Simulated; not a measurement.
Molecular dynamics of Ba4Ti4CO13

input.yaml

```yaml
accuracy: low
crystal:
  lattice:
    - [5.77348, 0.0, 0.0]
    - [0.0, 8.164934, 0.0]
    - [0.0, 0.0, 16.33011]
  atoms:
    - { symbol: Ba, position: [0.0, 0.0, 0.0612366] }
    - { symbol: Ti, position: [0.5, 0.25, 0.0612366] }
    - { symbol: O, position: [0.0, 0.25, 0.0612366] }
    - { symbol: O, position: [0.35020985, 0.07895684, 0.09736619] }
    - { symbol: O, position: [0.65672425, -0.10528352, 0.10607953] }
    - { symbol: Ba, position: [0.53619367, 0.00929998, 0.23801701] }
    - { symbol: Ti, position: [0.01401407, 0.21055048, 0.31022862] }
    - { symbol: O, position: [0.68342577, 0.23808538, 0.14910284] }
    - { symbol: O, position: [0.73846749, 0.18965903, 0.34524387] }
    - { symbol: O, position: [0.09354156, -0.0161177, 0.27840877] }
    - { symbol: Ba, position: [0.0, 0.5, 0.0612366] }
    - { symbol: Ti, position: [0.5, 0.75, 0.0612366] }
    - { symbol: O, position: [0.0, 0.75, 0.0612366] }
    - { symbol: O, position: [0.34018974, 0.39956636, 0.10732424] }
    - { symbol: O, position: [0.6358055, 0.5821036, 0.09261706] }
    - { symbol: Ba, position: [0.53746624, 0.4668588, 0.24373039] }
    - { symbol: Ti, position: [0.12026328, 0.75172086, 0.26636889] }
    - { symbol: O, position: [0.3224069, 0.73569106, 0.18337877] }
    - { symbol: O, position: [1.01699171, 0.40130491, 0.25831919] }
    - { symbol: O, position: [0.25118546, 0.65836414, 0.34425252] }
    - { symbol: C, position: [0.29255139, 0.26692342, 0.39574552] }
    - { symbol: O, position: [0.38280558, 0.30366852, 0.45509254] }
basis:
  ecutwfc: 420.0
kpoints:
  mp_grid: { grid: [2, 1, 1] }
hamiltonian:
  xc: lda
  pseudopotentials: { kind: paw, paw: { folder: soft_1 } }
scf:
  occupations: { method: fermi_dirac, width: 0.05 }
  lower_state_search: "off"
md:
  timestep: 1
  n_steps: 50
  ensemble: nve
  temperature: 1800.0
  initial_velocities: maxwell_boltzmann
  seed: 778357
  constraints: [{ sites: [0, 1, 2, 10, 11, 12] }]
```

Run as:

```bash
$ dft run input.yaml --threads 1 --pin off --max-ram 3072MiB --backend cpu --events-out ev --progress --plain --runs-dir out
```

It starts from a partly relaxed structure (largest force component 0.57 eV/Å).

Output, in part (step lines):

```
md step     0: t =     0.00 fs  T =  1800.0 K  F+E_penalty+E_count = -40388.63097614 eV  E_kin = 3.722688 eV  conserved = -40384.90828817 eV  (24 SCF iters)
md step     1: t =     1.00 fs  T =  1766.8 K  F+E_penalty+E_count = -40388.55878674 eV  E_kin = 3.653948 eV  conserved = -40384.90483841 eV  (16 SCF iters)
md step     2: t =     2.00 fs  T =  1681.2 K  F+E_penalty+E_count = -40388.37774904 eV  E_kin = 3.476994 eV  conserved = -40384.90075538 eV  (16 SCF iters)
md step     3: t =     3.00 fs  T =  1571.7 K  F+E_penalty+E_count = -40388.14810731 eV  E_kin = 3.250586 eV  conserved = -40384.89752171 eV  (16 SCF iters)
md step     4: t =     4.00 fs  T =  1462.4 K  F+E_penalty+E_count = -40387.91994534 eV  E_kin = 3.024447 eV  conserved = -40384.89549830 eV  (15 SCF iters)
md step     5: t =     5.00 fs  T =  1368.7 K  F+E_penalty+E_count = -40387.72533431 eV  E_kin = 2.830682 eV  conserved = -40384.89465201 eV  (8 SCF iters)
md step     6: t =     6.00 fs  T =  1297.1 K  F+E_penalty+E_count = -40387.57756060 eV  E_kin = 2.682601 eV  conserved = -40384.89495974 eV  (6 SCF iters)
md step     7: t =     7.00 fs  T =  1245.0 K  F+E_penalty+E_count = -40387.47124181 eV  E_kin = 2.574756 eV  conserved = -40384.89648567 eV  (8 SCF iters)
md step     8: t =     8.00 fs  T =  1200.5 K  F+E_penalty+E_count = -40387.38206273 eV  E_kin = 2.482899 eV  conserved = -40384.89916373 eV  (7 SCF iters)
md step     9: t =     9.00 fs  T =  1144.7 K  F+E_penalty+E_count = -40387.26956399 eV  E_kin = 2.367330 eV  conserved = -40384.90223433 eV  (7 SCF iters)
md step    10: t =    10.00 fs  T =  1057.9 K  F+E_penalty+E_count = -40387.09138387 eV  E_kin = 2.187851 eV  conserved = -40384.90353329 eV  (14 SCF iters)
md step    11: t =    11.00 fs  T =   936.7 K  F+E_penalty+E_count = -40386.83734625 eV  E_kin = 1.937255 eV  conserved = -40384.90009090 eV  (9 SCF iters)
md step    12: t =    12.00 fs  T =   810.9 K  F+E_penalty+E_count = -40386.56935733 eV  E_kin = 1.677080 eV  conserved = -40384.89227738 eV  (9 SCF iters)
md step    13: t =    13.00 fs  T =   734.8 K  F+E_penalty+E_count = -40386.40695268 eV  E_kin = 1.519607 eV  conserved = -40384.88734602 eV  (8 SCF iters)
md step    14: t =    14.00 fs  T =   740.0 K  F+E_penalty+E_count = -40386.42175759 eV  E_kin = 1.530480 eV  conserved = -40384.89127742 eV  (7 SCF iters)
md step    15: t =    15.00 fs  T =   801.7 K  F+E_penalty+E_count = -40386.55700948 eV  E_kin = 1.657949 eV  conserved = -40384.89906031 eV  (8 SCF iters)
md step    16: t =    16.00 fs  T =   866.4 K  F+E_penalty+E_count = -40386.69468367 eV  E_kin = 1.791760 eV  conserved = -40384.90292364 eV  (8 SCF iters)
md step    17: t =    17.00 fs  T =   901.8 K  F+E_penalty+E_count = -40386.76693178 eV  E_kin = 1.865131 eV  conserved = -40384.90180124 eV  (7 SCF iters)
md step    18: t =    18.00 fs  T =   910.0 K  F+E_penalty+E_count = -40386.78055900 eV  E_kin = 1.881955 eV  conserved = -40384.89860389 eV  (8 SCF iters)
md step    19: t =    19.00 fs  T =   910.6 K  F+E_penalty+E_count = -40386.77895768 eV  E_kin = 1.883264 eV  conserved = -40384.89569338 eV  (7 SCF iters)
md step    20: t =    20.00 fs  T =   924.3 K  F+E_penalty+E_count = -40386.80555904 eV  E_kin = 1.911599 eV  conserved = -40384.89395963 eV  (14 SCF iters)
md step    21: t =    21.00 fs  T =   964.2 K  F+E_penalty+E_count = -40386.88762749 eV  E_kin = 1.994133 eV  conserved = -40384.89349479 eV  (6 SCF iters)
md step    22: t =    22.00 fs  T =  1034.1 K  F+E_penalty+E_count = -40387.03291714 eV  E_kin = 2.138705 eV  conserved = -40384.89421201 eV  (5 SCF iters)
md step    23: t =    23.00 fs  T =  1128.6 K  F+E_penalty+E_count = -40387.23020233 eV  E_kin = 2.334102 eV  conserved = -40384.89610030 eV  (6 SCF iters)
md step    24: t =    24.00 fs  T =  1233.2 K  F+E_penalty+E_count = -40387.44964648 eV  E_kin = 2.550472 eV  conserved = -40384.89917424 eV  (7 SCF iters)
md step    25: t =    25.00 fs  T =  1325.2 K  F+E_penalty+E_count = -40387.64380055 eV  E_kin = 2.740696 eV  conserved = -40384.90310433 eV  (6 SCF iters)
md step    26: t =    26.00 fs  T =  1377.3 K  F+E_penalty+E_count = -40387.75496919 eV  E_kin = 2.848462 eV  conserved = -40384.90650689 eV  (6 SCF iters)
md step    27: t =    27.00 fs  T =  1369.5 K  F+E_penalty+E_count = -40387.73880549 eV  E_kin = 2.832280 eV  conserved = -40384.90652545 eV  (6 SCF iters)
md step    28: t =    28.00 fs  T =  1308.3 K  F+E_penalty+E_count = -40387.60661359 eV  E_kin = 2.705743 eV  conserved = -40384.90087107 eV  (9 SCF iters)
md step    29: t =    29.00 fs  T =  1237.2 K  F+E_penalty+E_count = -40387.45170175 eV  E_kin = 2.558691 eV  conserved = -40384.89301045 eV  (9 SCF iters)
md step    30: t =    30.00 fs  T =  1208.9 K  F+E_penalty+E_count = -40387.39158610 eV  E_kin = 2.500097 eV  conserved = -40384.89148899 eV  (13 SCF iters)
md step    31: t =    31.00 fs  T =  1233.6 K  F+E_penalty+E_count = -40387.44905681 eV  E_kin = 2.551263 eV  conserved = -40384.89779369 eV  (7 SCF iters)
md step    32: t =    32.00 fs  T =  1270.8 K  F+E_penalty+E_count = -40387.53216819 eV  E_kin = 2.628212 eV  conserved = -40384.90395665 eV  (8 SCF iters)
md step    33: t =    33.00 fs  T =  1275.7 K  F+E_penalty+E_count = -40387.54311577 eV  E_kin = 2.638289 eV  conserved = -40384.90482627 eV  (8 SCF iters)
md step    34: t =    34.00 fs  T =  1235.9 K  F+E_penalty+E_count = -40387.45791487 eV  E_kin = 2.556095 eV  conserved = -40384.90181986 eV  (9 SCF iters)
md step    35: t =    35.00 fs  T =  1168.3 K  F+E_penalty+E_count = -40387.31413229 eV  E_kin = 2.416196 eV  conserved = -40384.89793677 eV  (6 SCF iters)
md step    36: t =    36.00 fs  T =  1099.1 K  F+E_penalty+E_count = -40387.16802798 eV  E_kin = 2.273176 eV  conserved = -40384.89485154 eV  (6 SCF iters)
md step    37: t =    37.00 fs  T =  1051.1 K  F+E_penalty+E_count = -40387.06693586 eV  E_kin = 2.173915 eV  conserved = -40384.89302129 eV  (6 SCF iters)
md step    38: t =    38.00 fs  T =  1038.3 K  F+E_penalty+E_count = -40387.03980109 eV  E_kin = 2.147378 eV  conserved = -40384.89242336 eV  (5 SCF iters)
md step    39: t =    39.00 fs  T =  1065.2 K  F+E_penalty+E_count = -40387.09607850 eV  E_kin = 2.203077 eV  conserved = -40384.89300147 eV  (5 SCF iters)
md step    40: t =    40.00 fs  T =  1127.3 K  F+E_penalty+E_count = -40387.22616800 eV  E_kin = 2.331383 eV  conserved = -40384.89478491 eV  (12 SCF iters)
md step    41: t =    41.00 fs  T =  1210.6 K  F+E_penalty+E_count = -40387.40139362 eV  E_kin = 2.503639 eV  conserved = -40384.89775417 eV  (6 SCF iters)
md step    42: t =    42.00 fs  T =  1293.1 K  F+E_penalty+E_count = -40387.57565484 eV  E_kin = 2.674240 eV  conserved = -40384.90141531 eV  (6 SCF iters)
md step    43: t =    43.00 fs  T =  1349.5 K  F+E_penalty+E_count = -40387.69515907 eV  E_kin = 2.791006 eV  conserved = -40384.90415334 eV  (6 SCF iters)
md step    44: t =    44.00 fs  T =  1364.3 K  F+E_penalty+E_count = -40387.72476034 eV  E_kin = 2.821551 eV  conserved = -40384.90320927 eV  (7 SCF iters)
md step    45: t =    45.00 fs  T =  1349.0 K  F+E_penalty+E_count = -40387.68736510 eV  E_kin = 2.790051 eV  conserved = -40384.89731391 eV  (7 SCF iters)
md step    46: t =    46.00 fs  T =  1346.2 K  F+E_penalty+E_count = -40387.67521726 eV  E_kin = 2.784149 eV  conserved = -40384.89106777 eV  (6 SCF iters)
md step    47: t =    47.00 fs  T =  1396.1 K  F+E_penalty+E_count = -40387.77904358 eV  E_kin = 2.887262 eV  conserved = -40384.89178191 eV  (6 SCF iters)
md step    48: t =    48.00 fs  T =  1493.8 K  F+E_penalty+E_count = -40387.98804777 eV  E_kin = 3.089399 eV  conserved = -40384.89864844 eV  (6 SCF iters)
md step    49: t =    49.00 fs  T =  1594.0 K  F+E_penalty+E_count = -40388.20070000 eV  E_kin = 3.296601 eV  conserved = -40384.90409944 eV  (7 SCF iters)
md step    50: t =    50.00 fs  T =  1656.0 K  F+E_penalty+E_count = -40388.32933747 eV  E_kin = 3.424778 eV  conserved = -40384.90455956 eV  (12 SCF iters)
```

The run went to its last step. The conserved energy stayed within 0.96 meV per atom of its start (net change 0.17 meV per atom), so the integration is sound. A run of 0.05 ps of so small a system gives no equilibrium averages. Limits of this set-up: coarse k mesh, thin slab, slab without dipole correction, no dispersion correction for a molecule that may bind weakly, PAW files made for another functional, low accuracy level.

Mean squared displacements from the first frame to the last: Ba 0.02 Å², Ti 0.03 Å², O 0.17 Å², C 0.03 Å².

Last frame:

```xyz
22
Lattice="5.7735 0.0000 0.0000 0.0000 8.1649 0.0000 0.0000 0.0000 16.3301" Properties=species:S:1:pos:R:3
Ba 0.000 0.000 1.000
Ti 2.887 2.041 1.000
O 0.000 2.041 1.000
O 2.095 0.518 1.137
O 3.814 -0.951 1.775
Ba 3.217 0.200 3.842
Ti 0.039 1.982 4.887
O 4.034 1.980 2.427
O 4.047 2.155 5.339
O 0.209 0.121 4.331
Ba 0.000 4.082 1.000
Ti 2.887 6.124 1.000
O 0.000 6.124 1.000
O 1.883 3.080 1.969
O 3.816 4.930 1.644
Ba 3.006 4.031 3.945
Ti 0.703 6.194 4.366
O 1.572 6.034 2.836
O 6.085 3.759 4.349
O 1.940 6.002 5.461
C 1.801 2.270 6.535
O 2.348 2.566 7.495
```

Time of the run: 7.8 min on 1 thread of Intel(R) Xeon(R) Platinum 8259CL CPU @ 2.50GHz (Skylake/Cascade Lake), with other jobs on the host, peak memory 1.1 GiB.
